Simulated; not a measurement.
# ScOF: a trial structure relaxed, part 3 of 3

Where does ScOF go from the start given, structure reported for this formula (P2_1/c, No. 14)?

DFT PBE, scalar-relativistic, plane waves, PAW. The steps go on from the part before.

## Step 4: Relaxing cell and atoms

Contents of input.yaml:

```yaml
crystal:
  lattice:
    - [5.3330692899, 0.0, 0.0]
    - [0.0, 4.9255801141, 0.0]
    - [-0.0345080455, 0.0, 5.8182143677]
  atoms:
    - { symbol: Sc, position: [0.2185431387, 0.9831057744, 0.8301340188] }
    - { symbol: Sc, position: [0.7814568613, 0.4831057744, 0.6698659812] }
    - { symbol: Sc, position: [0.7814568613, 0.0168942256, 0.1698659812] }
    - { symbol: Sc, position: [0.2185431387, 0.5168942256, 0.3301340188] }
    - { symbol: O, position: [0.0805863304, 0.7214411454, 0.6049227759] }
    - { symbol: O, position: [0.9194136696, 0.2214411454, 0.8950772241] }
    - { symbol: O, position: [0.9194136696, 0.2785588546, 0.3950772241] }
    - { symbol: O, position: [0.0805863304, 0.7785588546, 0.1049227759] }
    - { symbol: F, position: [0.4248710548, 0.2723668985, 0.6182646116] }
    - { symbol: F, position: [0.5751289452, 0.7723668985, 0.8817353884] }
    - { symbol: F, position: [0.5751289452, 0.7276331015, 0.3817353884] }
    - { symbol: F, position: [0.4248710548, 0.2276331015, 0.1182646116] }
basis:
  ecutwfc: 420
kpoints:
  mp_grid: { grid: [4, 6, 4] }
hamiltonian:
  xc: pbe
scf:
  occupations: { method: gaussian, width: 0.02 }
output:
  forces: true
  stress: true
  eigenvalues: true
relax:
  adjacent_minimum: "off"
  f_tol: 0.01
  max_steps: 80
  cell: { stress_tol: 0.05 }
```

The run is started by

```bash
$ dft run input.yaml --threads 1 --pin off --max-ram 2560MiB --backend cpu --events-out ev --progress --plain --runs-dir out
```

What it wrote:

```text
Warning: RAYON_NUM_THREADS=1 ignored (pool sized by the plan → 1); use --threads N
Engine: dft, aarch64-unknown-linux-gnu
Pseudopotentials: kind: paw
Pseudopotential: Sc, paw, valence charge 11, recommended cutoff 420 eV (normal), Sc.paw
Pseudopotential: O, paw, valence charge 6, recommended cutoff 420 eV (normal), O.paw
Pseudopotential: F, paw, valence charge 7, recommended cutoff 420 eV (normal), F.paw
Functional definition: PBE
  parameter kappa = 0.804
  parameter beta = 0.06672455060314922
  exchange = pbe_x(kappa = kappa, mu = beta*pi^2/3)
  correlation = pbe_c(beta = beta)
Crystal: 12 atoms, lattice volume = 152.836 Å³
Basis set: ecut = 420 eV, 2985 PW (Γ), exchange–correlation on 72×72×80 points (8 copies of the dense FFT grid, shifted against one another)
Bands: 60, of which v1, the nominal top of the filled ones, is band 48 counted from 1 (47 counted from 0)
Symmetry: 4 space group operations
Space group: P21/c (ITA 14), of the structure as read, at distance tolerance 5.3e-5 Å
k-points: 40 of 96
Non-local potential: Sc, projectors of the file, l = 0: 3, l = 1: 2, l = 2: 3, l = 3: 1
Non-local potential: O, projectors of the file, l = 0: 2, l = 1: 2, l = 2: 1
Non-local potential: F, projectors of the file, l = 0: 2, l = 1: 2, l = 2: 1
PAW form: soft (Blöchl's): semilocal exchange-correlation on the pseudo side does not see the compensation charge
PAW one-centre angular grid: Sc, 590 points (default); XC on 64 Gauss nodes
PAW one-centre angular grid: O, 110 points (default); XC on 64 Gauss nodes
PAW one-centre angular grid: F, 110 points (default); XC on 64 Gauss nodes
Initial density: superposition of atomic densities (neutral atoms: chi_scale 0, normalization atom), corrected by the library's trained network
Initial wavefunctions: pseudopotential atomic-orbital guess
Functional: x = pbe(κ = 0.804, μ = 0.2195149727645171), c = pbe(β = 0.06672455060314922)
SCF iter   1: F=—  HF=-14069.834611 eV  |F-HF|=—  |Δ(HF+E_count)|=         —  Δρ=2.17e-3  dr2=6.24e-3  ethr=1.77e-3  ⟨swp⟩=5.1  Hψ=8835  notcnv=0  defer=1
preconditioner: auto → Resta (q_TF=auto, 2.525 Å⁻¹)  ε∞=3.7  [insulator: Δε(μ)=4.605 eV  Ē_g=17.301 eV  σ=0.020 eV  W_gap=1.00  n_scr=38 (ndim 8)  ℏωp=28.2 eV  f_vac=0.058  D(μ)=0.00/eV (n_scr^D=0)  ε∞_Penn≈3.7]
SCF iter   2: F=—  HF=-14069.834613 eV  |F-HF|=—  |Δ(HF+E_count)|=   1.38e-6  Δρ=1.26e-3  dr2=1.27e-3  ethr=6.50e-6  ⟨swp⟩=2.1  Hψ=3458  notcnv=0  defer=265
SCF iter   3: F=—  HF=-14069.834979 eV  |F-HF|=—  |Δ(HF+E_count)|=   3.66e-4  Δρ=5.40e-4  dr2=4.37e-4  ethr=1.32e-6  ⟨swp⟩=2.0  Hψ=3255  notcnv=0  defer=265
SCF iter   4: F=—  HF=-14069.835130 eV  |F-HF|=—  |Δ(HF+E_count)|=   1.51e-4  Δρ=1.08e-4  dr2=1.92e-5  ethr=4.55e-7  ⟨swp⟩=2.0  Hψ=3040  notcnv=0  defer=265
SCF iter   5: F=—  HF=-14069.834906 eV  |F-HF|=—  |Δ(HF+E_count)|=   2.24e-4  Δρ=8.00e-5  dr2=5.91e-6  ethr=2.00e-8  ⟨swp⟩=2.0  Hψ=3415  notcnv=0  defer=265
SCF iter   6: F=—  HF=-14069.834905 eV  |F-HF|=—  |Δ(HF+E_count)|=   4.69e-7  Δρ=1.60e-5  dr2=2.63e-7  ethr=6.16e-9  ⟨swp⟩=2.0  Hψ=3101  notcnv=0  defer=265
SCF iter   7: F=-14069.834906 eV  HF=-14069.834906 eV  |F-HF|=1.55e-8  |Δ(HF+E_count)|=   2.90e-7  Δρ=3.24e-6  dr2=1.38e-8  ethr=1.04e-10  ⟨swp⟩=9.7  Hψ=9721  notcnv=0
SCF 1 converged in 7 iterations: F = -14069.834906 eV  dr2 = 1.38e-8
relax step   1: F+E_penalty+E_count = -14069.83490574 eV  Δ(F+E_penalty+E_count) = +0.000e0 eV  max|allowed force component| = 5.043e-3 eV/Å  Δτ_max = 0.0000 Å  P = +0.011 GPa  Ω = 152.836 Å³  (7 SCF iters, dr2 threshold 1.00e-7 eV, accepted)
Initial density: handed on by an earlier stage of this run
Initial wavefunctions: pseudopotential atomic-orbital guess (no wavefunctions were taken with the density)
iter 1 solved again at ethr=8.18e-9 eV; its pass at ethr=3.10e-3 eV (dr2=7.86e-6 eV) is discarded
SCF iter   1: F=—  HF=-14069.835135 eV  |F-HF|=—  |Δ(HF+E_count)|=         —  Δρ=4.80e-6  dr2=1.74e-8  ethr=8.18e-9  ⟨swp⟩=4.7  Hψ=15482  notcnv=0
preconditioner: auto → Resta (q_TF=auto, 2.525 Å⁻¹)  ε∞=3.6  [insulator: Δε(μ)=4.645 eV  Ē_g=17.309 eV  σ=0.020 eV  W_gap=1.00  n_scr=38 (ndim 8)  ℏωp=28.2 eV  f_vac=0.060  D(μ)=0.00/eV (n_scr^D=0)  ε∞_Penn≈3.6]
SCF iter   2: F=—  HF=-14069.834906 eV  |F-HF|=—  |Δ(HF+E_count)|=   2.30e-4  Δρ=2.74e-6  dr2=7.76e-9  ethr=1.81e-11  ⟨swp⟩=3.0  Hψ=4781  notcnv=0
SCF iter   3: F=—  HF=-14069.834906 eV  |F-HF|=—  |Δ(HF+E_count)|=   8.77e-9  Δρ=1.52e-6  dr2=3.05e-9  ethr=8.08e-12  ⟨swp⟩=2.5  Hψ=3228  notcnv=0
SCF iter   4: F=—  HF=-14069.834906 eV  |F-HF|=—  |Δ(HF+E_count)|=   4.96e-9  Δρ=8.86e-7  dr2=8.70e-10  ethr=3.18e-12  ⟨swp⟩=2.0  Hψ=3680  notcnv=0
SCF iter   5: F=-14069.834906 eV  HF=-14069.834906 eV  |F-HF|=7.82e-11  |Δ(HF+E_count)|=  2.13e-10  Δρ=3.29e-7  dr2=6.09e-11  ethr=1.00e-12  ⟨swp⟩=3.5  Hψ=8406  notcnv=0
SCF 2 converged in 5 iterations: F = -14069.834906 eV  dr2 = 6.09e-11
relax step   2: F+E_penalty+E_count = -14069.83490574 eV  Δ(F+E_penalty+E_count) = -3.609e-9 eV  max|allowed force component| = 5.047e-3 eV/Å  Δτ_max = 0.0000 Å  P = +0.011 GPa  Ω = 152.836 Å³  stress off target by 4.85e-2 GPa  SCF on the basis re-selected at this cell (its energy is not comparable with the rows above)  (5 SCF iters)
basis re-selected at this cell: Δ(F+E_penalty+E_count) = -3.609e-9 eV, ΔP = -0.000 GPa vs the last step (what re-selecting the basis moved, of the pressure what is left beyond the Pulay correction that the steps carried, after the strain that the cell walked since its last selection, with what the two solves' SCF thresholds leave and, on support functions, any second-order correction that the steps lacked; it is no measure of the basis error at this ecutwfc). This SCF's stress stands 4.85e-2 GPa from its target on what of the cell is left free (relax.cell.stress_tol is 5.00e-2 GPa) and its largest allowed force component is 5.05e-3 eV/Å (relax.f_tol is 1.00e-2 eV/Å): within both
SCF converged after 5 iterations
Free energy (F): -14069.834906 eV
Harris-Foulkes:  -14069.834906 eV  (|F-HF|=7.82e-11)
Internal energy: -14069.834906 eV  (E = F + TS)
E sigma→0 (E₀):  -14069.834906 eV
Fermi energy:    8.340043 eV
--- Per-component energies (eV) ---
  E_band       = -846.212906
  E_kinetic    = 2581.079183
  E_local      = -7059.169436  (includes V_loc(G=0)·N_el)
  E_nonlocal   = 798.890938
  E_hartree    = 2504.211746
  E_xc         = -1039.936453
  E_vxc        = -1313.007064  (∫ρ·V_xc dr)
  E_paw        = -5250.991628  (= ΣΔE_a)
  E_vpaw       = -862.448119  (= ΣTr[D̂ρ^β])
  E_aug_tail   = 0.018162  (compensation charges beyond the density's cutoff)
  E_ewald      = -6603.937418
  E_smearing   = -0.000000  (= −TS)
  E_closure    = -0.000000  (closes the sum)
  Σ components = -14069.834906   (vs F -14069.834906, Δ=0.00e0)
--- Forces (eV/Å), atoms counted from 1 ---
  atom   1  Sc     0.00195950    -0.00006901     0.00341009
  atom   2  Sc    -0.00195950    -0.00006901    -0.00341009
  atom   3  Sc    -0.00195950     0.00006901    -0.00341009
  atom   4  Sc     0.00195950     0.00006901     0.00341009
  atom   5  O      0.00456802    -0.00285481    -0.00156348
  atom   6  O     -0.00456802    -0.00285481     0.00156348
  atom   7  O     -0.00456802     0.00285481     0.00156348
  atom   8  O      0.00456802     0.00285481    -0.00156348
  atom   9  F      0.00150416     0.00398080    -0.00504750
  atom  10  F     -0.00150416     0.00398080     0.00504750
  atom  11  F     -0.00150416    -0.00398080     0.00504750
  atom  12  F      0.00150416    -0.00398080    -0.00504750
  max |Σ_I F_I| component: 1.73e-18 eV/Å
--- Stress (GPa, compression-positive) ---
        0.000861       0.000000      -0.030754
        0.000000       0.004664       0.000000
       -0.030754       0.000000       0.028715
  P = ⅓ Tr σ = 0.0114 GPa (0.114 kbar)
--- Band table (eV; the first three rows and the last of 40) ---
  k-point 0: bands = ["-41.3072", "-41.2823", "-41.2662", "-41.2609", "-20.3508", "-20.2488", "-20.2317", "-20.0767", "-20.0521", "-19.9751", "-19.9620", "-19.9595", "-19.9019", "-19.8968", "-19.8878", "-19.8181", "-15.9278", "-15.7239", "-15.7046", "-15.6802", "-9.5855", "-9.2300", "-9.2226", "-9.2036", "1.2076", "1.6359", "1.6633", "1.7736", "1.8690", "2.1663", "2.2279", "2.3548", "2.4168", "3.1515", "3.1912", "3.2621", "3.6862", "3.7623", "3.8620", "4.0551", "4.4559", "4.5527", "4.7249", "4.8531", "4.9065", "5.5623", "5.7514", "5.9771", "10.7638", "10.8450", "10.9581", "10.9712", "11.1481", "11.2800", "11.4610", "11.5040", "11.7115", "11.8099", "12.0078", "12.1528"]
  k-point 1: bands = ["-41.3042", "-41.2871", "-41.2642", "-41.2611", "-20.3244", "-20.2338", "-20.2033", "-20.0984", "-20.0671", "-19.9958", "-19.9943", "-19.9231", "-19.9212", "-19.8959", "-19.8811", "-19.8332", "-15.8929", "-15.7410", "-15.7114", "-15.6747", "-9.5491", "-9.3254", "-9.1982", "-9.1844", "1.2969", "1.5947", "1.7502", "1.9428", "2.0213", "2.1385", "2.2043", "2.2829", "2.4800", "2.9115", "3.1040", "3.2175", "3.6927", "3.7072", "3.9807", "4.2207", "4.4669", "4.4825", "4.7148", "4.8359", "4.9035", "5.3772", "5.5442", "5.8393", "10.7645", "10.7999", "11.0193", "11.1053", "11.2742", "11.3810", "11.4825", "11.5465", "11.6904", "11.7176", "12.0443", "12.2673"]
  k-point 2: bands = ["-41.2963", "-41.2963", "-41.2619", "-41.2619", "-20.2622", "-20.2622", "-20.1347", "-20.1347", "-20.0664", "-20.0664", "-19.9711", "-19.9711", "-19.8907", "-19.8907", "-19.8660", "-19.8660", "-15.8147", "-15.8147", "-15.6871", "-15.6871", "-9.4506", "-9.4506", "-9.1858", "-9.1858", "1.4787", "1.4787", "1.9562", "1.9562", "2.1147", "2.1147", "2.4257", "2.4257", "2.4556", "2.4556", "3.0610", "3.0610", "3.6442", "3.6442", "4.2554", "4.2554", "4.5417", "4.5417", "4.8072", "4.8072", "4.8678", "4.8678", "5.5754", "5.5754", "10.7807", "10.7807", "11.1447", "11.1447", "11.4361", "11.4361", "11.5307", "11.5307", "11.6594", "11.6594", "12.1275", "12.1275"]
  k-point 39: bands = ["-41.2904", "-41.2904", "-41.2678", "-41.2678", "-20.2974", "-20.2974", "-20.2480", "-20.2480", "-19.9444", "-19.9444", "-19.9166", "-19.9166", "-19.9117", "-19.9117", "-19.8718", "-19.8718", "-15.7605", "-15.7605", "-15.7426", "-15.7426", "-9.3406", "-9.3406", "-9.2932", "-9.2932", "1.4151", "1.4151", "1.9127", "1.9127", "2.0464", "2.0464", "2.3149", "2.3149", "2.6445", "2.6445", "3.1124", "3.1124", "3.8101", "3.8101", "4.1671", "4.1671", "4.4838", "4.4838", "4.8047", "4.8047", "5.0818", "5.0818", "5.5359", "5.5359", "10.8286", "10.8286", "11.0919", "11.0919", "11.2647", "11.2647", "11.5394", "11.5394", "11.7525", "11.7525", "11.8998", "11.8998"]
--- Relaxed structure (1 steps of the walk, 1 accepted, 1 SCFs on fresh bases) ---
  F+E_penalty+E_count = -14069.83490574 eV   max|allowed force component| = 5.047e-3 eV/Å   (the final SCF, on the basis selected at the relaxed cell)
  cell:  # Å, volume = 152.8355 Å³
    - [5.3330692899, 0.0, 0.0]
    - [0.0, 4.9255801141, 0.0]
    - [-0.0345080455, 0.0, 5.8182143677]
  atoms:
    - { symbol: Sc, position: [0.2185431387, 0.9831057744, 0.8301340188] }
    - { symbol: Sc, position: [0.7814568613, 0.4831057744, 0.6698659812] }
    - { symbol: Sc, position: [0.7814568613000001, 0.0168942256, 0.1698659812] }
    - { symbol: Sc, position: [0.2185431387, 0.5168942256, 0.3301340188] }
    - { symbol: O, position: [0.08058633039999999, 0.7214411454, 0.6049227759] }
    - { symbol: O, position: [0.9194136696, 0.2214411454, 0.8950772240999999] }
    - { symbol: O, position: [0.9194136695999999, 0.2785588546, 0.39507722409999996] }
    - { symbol: O, position: [0.08058633039999999, 0.7785588546000001, 0.10492277589999999] }
    - { symbol: F, position: [0.4248710547999999, 0.2723668985, 0.6182646115999999] }
    - { symbol: F, position: [0.5751289451999999, 0.7723668985, 0.8817353884] }
    - { symbol: F, position: [0.5751289452, 0.7276331015, 0.3817353884] }
    - { symbol: F, position: [0.4248710547999999, 0.2276331015, 0.1182646116] }
```

Run time: 48 s. Hardware: 1 thread of Arm Neoverse V2, shared host; peak memory 0.56 GiB.

Relaxation path:

```csv
step,energy from step 1 (eV/cell),largest force component (eV/Å),pressure (GPa),volume (Å³)
1,0.0000,0.0050,0.01,152.84
2,0.0000,0.0050,0.01,152.84
```

Step 1 is the start. Step 2 repeats the geometry before it on a plane-wave basis chosen anew for that cell, so its energy need not be comparable with the rows above.

|  | before | after | change |
| --- | --- | --- | --- |
| a (Å) | 5.333 | 5.333 | 0.0 % |
| b (Å) | 4.926 | 4.926 | 0.0 % |
| c (Å) | 5.818 | 5.818 | 0.0 % |
| volume (Å³/atom) | 12.74 | 12.74 | 0.0 % |
| shortest distance (Å) | 1.977 | 1.977 | 0.0 % |
| space group (0.01 Å) | P2_1/c | P2_1/c | same |

Forces and stress were held to the start's 4 operations: a distortion of lower symmetry was not tested.

## Step 5: Variant: ecutrho_ratio 6, dr2_threshold 1.0e-09

input.yaml: that of step 4 with these lines changed.

```diff
@@ -20,2 +20,3 @@
   ecutwfc: 420
+  ecutrho_ratio: 6
 kpoints:
@@ -26,10 +27,6 @@
   occupations: { method: gaussian, width: 0.02 }
+  convergence: { dr2_threshold: 1.0e-09 }
 output:
   forces: true
+  eigenvalues: true
   stress: true
-  eigenvalues: true
-relax:
-  adjacent_minimum: "off"
-  f_tol: 0.01
-  max_steps: 80
-  cell: { stress_tol: 0.05 }
```

The run is started by

```bash
$ dft run input.yaml --threads 1 --pin off --max-ram 2560MiB --backend cpu --events-out ev --progress --plain --runs-dir out
```

What it wrote (excerpt; [...] marks lines left out):

```text
Warning: RAYON_NUM_THREADS=1 ignored (pool sized by the plan → 1); use --threads N
[...]
[... 5 set-up lines as earlier in the session ...]
[...]
Crystal: 12 atoms, lattice volume = 152.836 Å³
[...]
  atom   5  O      0.00457038    -0.00285217    -0.00155813
  atom   6  O     -0.00457038    -0.00285217     0.00155813
  atom   7  O     -0.00457038     0.00285217     0.00155813
  atom   8  O      0.00457038     0.00285217    -0.00155813
[...]
--- Stress (GPa, compression-positive) ---
        0.000804       0.000000      -0.030755
        0.000000       0.004633       0.000000
       -0.030755       0.000000       0.028670
  P = ⅓ Tr σ = 0.0114 GPa (0.114 kbar)
--- Band table (eV; the first three rows and the last of 40) ---
[...]
```

Run time: 22 s. Hardware: 1 thread of Arm Neoverse V2, shared host; peak memory 0.59 GiB.

| run | ending | energy change | pressure (GPa) | gap (eV) | force (eV/Å) | cycles | time |
| --- | --- | --- | --- | --- | --- | --- | --- |
| step 4 | converged | 0 | 0.0 | 4.64 | 0.01 | - | 48 s |
| variant | converged | 0.0 meV/atom | 0.0 | 4.64 | 0.01 | 8 | 22 s |

Changing the numerical grids and convergence setting leaves the energy as it was (0.0 meV/atom).

## Step 6: Results

What follows sums up all 3 parts. Changes of volume or cell count from the first structure of part 1.

Formation energies count from the elements, computed with the same settings in runs not shown here.

```
                          quantity                                                                      value
                              cell  a = 5.333 Å, b = 4.926 Å, c = 5.818 Å, α = 90.00°, β = 90.34°, γ = 90.00°
                       space group                                                            P2_1/c (No. 14)
                            volume                                                              12.74 Å³/atom
                   gap on the mesh                                                                    4.64 eV
formation energy from the elements                                                             -3.695 eV/atom
```

The space group stayed P2_1/c, and from the first guess the volume went from 11.46 to 12.74 Å³/atom. With -3.70 eV/atom it lies under the elements, which doesn't yet make it stable against other compounds of them.

The gaps are Kohn-Sham values of a semilocal functional, not quasiparticle or optical gaps. Such gaps usually fall short of the measured ones.
